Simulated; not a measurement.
# Molecular dynamics of Li$_{7}$Mg$_{8}$As$_{8}$, charge -1

Input file:

```yaml
accuracy: low
crystal:
  lattice:
    - [0.0, 6.217771, 6.217771]
    - [6.217771, 0.0, 6.217771]
    - [6.217771, 6.217771, 0.0]
  atoms:
    - { symbol: Li, position: [0.01877635, 0.01877637, -0.01877633] }
    - { symbol: Mg, position: [0.25586621, 0.25586624, 0.24413381] }
    - { symbol: As, position: [0.12834383, 0.12834384, 0.11496848] }
    - { symbol: Li, position: [3.0e-08, 5.0e-08, 0.49999995] }
    - { symbol: Mg, position: [0.25000001, 0.25000001, 0.74999999] }
    - { symbol: As, position: [0.12834384, 0.12834383, 0.62834384] }
    - { symbol: Li, position: [0.01877632, 0.48122363, -0.01877629] }
    - { symbol: Mg, position: [0.25586621, 0.74413374, 0.24413381] }
    - { symbol: As, position: [0.13978288, 0.62007237, 0.12007238] }
    - { symbol: Li, position: [0.01877634, 0.48122364, 0.51877634] }
    - { symbol: Mg, position: [0.25586622, 0.74413378, 0.75586622] }
    - { symbol: As, position: [0.12834384, 0.61496849, 0.62834383] }
    - { symbol: Li, position: [0.48122364, 0.01877635, -0.01877632] }
    - { symbol: Mg, position: [0.74413375, 0.25586624, 0.2441338] }
    - { symbol: As, position: [0.62007238, 0.13978287, 0.12007238] }
    - { symbol: Li, position: [0.48122365, 0.01877634, 0.51877636] }
    - { symbol: Mg, position: [0.7441338, 0.25586623, 0.75586621] }
    - { symbol: As, position: [0.61496848, 0.12834383, 0.62834383] }
    - { symbol: Mg, position: [0.75000001, 0.75000002, 0.25] }
    - { symbol: As, position: [0.62007237, 0.62007238, 0.12007237] }
    - { symbol: Li, position: [0.48122368, 0.48122367, 0.51877632] }
    - { symbol: Mg, position: [0.74413379, 0.74413378, 0.7558662] }
    - { symbol: As, position: [0.62007238, 0.62007237, 0.63978289] }
total_charge: -1
basis:
  ecutwfc: 420.0
kpoints:
  mp_grid: { grid: [1, 1, 1] }
hamiltonian:
  xc: lda
scf:
  occupations: { method: fermi_dirac, width: 0.05 }
  lower_state_search: "off"
md:
  timestep: 1
  n_steps: 400
  ensemble: nve
  temperature: 910.0
  initial_velocities: maxwell_boltzmann
  seed: 339876
```

Run as:

```bash
$ dft run input.yaml --threads 1 --pin off --max-ram 3072MiB --backend cpu --events-out ev --progress --plain --runs-dir out
```

It goes on from the last frame of an earlier run, with new velocities.

Output, in part (step lines):

```
md step     0: t =     0.00 fs  T =   910.0 K  F+E_penalty+E_count = -54813.45813382 eV  E_kin = 2.587785 eV  conserved = -54810.87034864 eV  (10 SCF iters)
md step     1: t =     1.00 fs  T =   909.4 K  F+E_penalty+E_count = -54813.45653262 eV  E_kin = 2.586203 eV  conserved = -54810.87032931 eV  (7 SCF iters)
md step     2: t =     2.00 fs  T =   906.9 K  F+E_penalty+E_count = -54813.44934221 eV  E_kin = 2.579038 eV  conserved = -54810.87030373 eV  (7 SCF iters)
md step     3: t =     3.00 fs  T =   902.6 K  F+E_penalty+E_count = -54813.43689812 eV  E_kin = 2.566626 eV  conserved = -54810.87027245 eV  (7 SCF iters)
md step     4: t =     4.00 fs  T =   896.5 K  F+E_penalty+E_count = -54813.41962656 eV  E_kin = 2.549390 eV  conserved = -54810.87023672 eV  (7 SCF iters)
md step     5: t =     5.00 fs  T =   888.9 K  F+E_penalty+E_count = -54813.39802673 eV  E_kin = 2.527829 eV  conserved = -54810.87019802 eV  (3 SCF iters)
md step     6: t =     6.00 fs  T =   880.0 K  F+E_penalty+E_count = -54813.37265056 eV  E_kin = 2.502493 eV  conserved = -54810.87015780 eV  (3 SCF iters)
md step     7: t =     7.00 fs  T =   870.0 K  F+E_penalty+E_count = -54813.34408174 eV  E_kin = 2.473964 eV  conserved = -54810.87011729 eV  (2 SCF iters)
[... lines left out ...]
md step   400: t =   400.00 fs  T =   627.0 K  F+E_penalty+E_count = -54812.65310818 eV  E_kin = 1.782911 eV  conserved = -54810.87019715 eV  (7 SCF iters)
```

The steps, from the saved trajectory:

```tsv
time (fs)	T (K)	potential energy less start (eV)	conserved less start (meV/atom)
0.0	910	0.000	0.00
13.0	797	0.321	0.02
26.0	655	0.726	0.02
39.0	610	0.855	0.03
52.0	705	0.583	0.01
65.0	667	0.691	0.01
78.0	616	0.838	0.02
91.0	686	0.636	0.00
104.0	598	0.888	0.01
117.0	561	0.994	0.02
130.0	613	0.844	0.01
143.0	566	0.979	0.02
156.0	534	1.071	0.03
169.0	679	0.658	0.02
182.0	839	0.203	0.01
195.0	785	0.355	0.01
208.0	602	0.877	0.03
221.0	642	0.764	0.02
234.0	734	0.500	0.01
247.0	698	0.604	0.02
260.0	641	0.766	0.02
273.0	615	0.840	0.02
286.0	673	0.675	0.01
299.0	660	0.712	0.02
312.0	626	0.808	0.02
325.0	646	0.751	0.02
338.0	730	0.512	0.02
351.0	810	0.285	0.01
364.0	688	0.632	0.01
377.0	467	1.262	0.04
390.0	564	0.984	0.01
```

All steps were run. The conserved energy stayed within 0.038 meV per atom of its start (net change 0.0066 meV per atom), so the integration is sound. A run of 0.4 ps of so small a system gives no equilibrium averages. Limits of this set-up: coarse k mesh, low accuracy level, charged cell in a uniform background, uncorrected.

Mean squared displacements from the first frame to the last, about the centre of mass: Li 0.42 Å², Mg 0.53 Å², As 0.68 Å².

Last frame:

```xyz
23
Lattice="0.0000 6.2178 6.2178 6.2178 0.0000 6.2178 6.2178 6.2178 0.0000" Properties=species:S:1:pos:R:3
Li -0.348 0.071 0.747
Mg 2.870 3.252 2.788
As 0.909 1.857 1.825
Li 2.668 2.654 0.044
Mg 6.922 6.546 3.798
As 4.407 4.053 1.194
Li 3.228 0.042 2.965
Mg 5.492 3.049 6.257
As 4.382 1.707 4.049
Li 5.490 3.698 3.337
Mg 9.501 5.766 5.885
As 7.754 4.171 4.359
Li -0.050 3.230 3.591
Mg 3.329 5.364 6.166
As 0.994 5.415 5.311
Li 3.902 6.205 2.796
Mg 6.543 9.182 6.288
As 4.784 7.290 5.154
Mg 6.603 7.272 9.212
As 4.974 5.010 8.066
Li 6.554 6.080 6.601
Mg 9.550 9.377 9.049
As 8.786 7.762 7.312
```

Run time: 5.6 min on 1 thread of AMD EPYC 9R45 96-Core Processor (Zen 5) (shared host), peak memory 0.59 GiB.
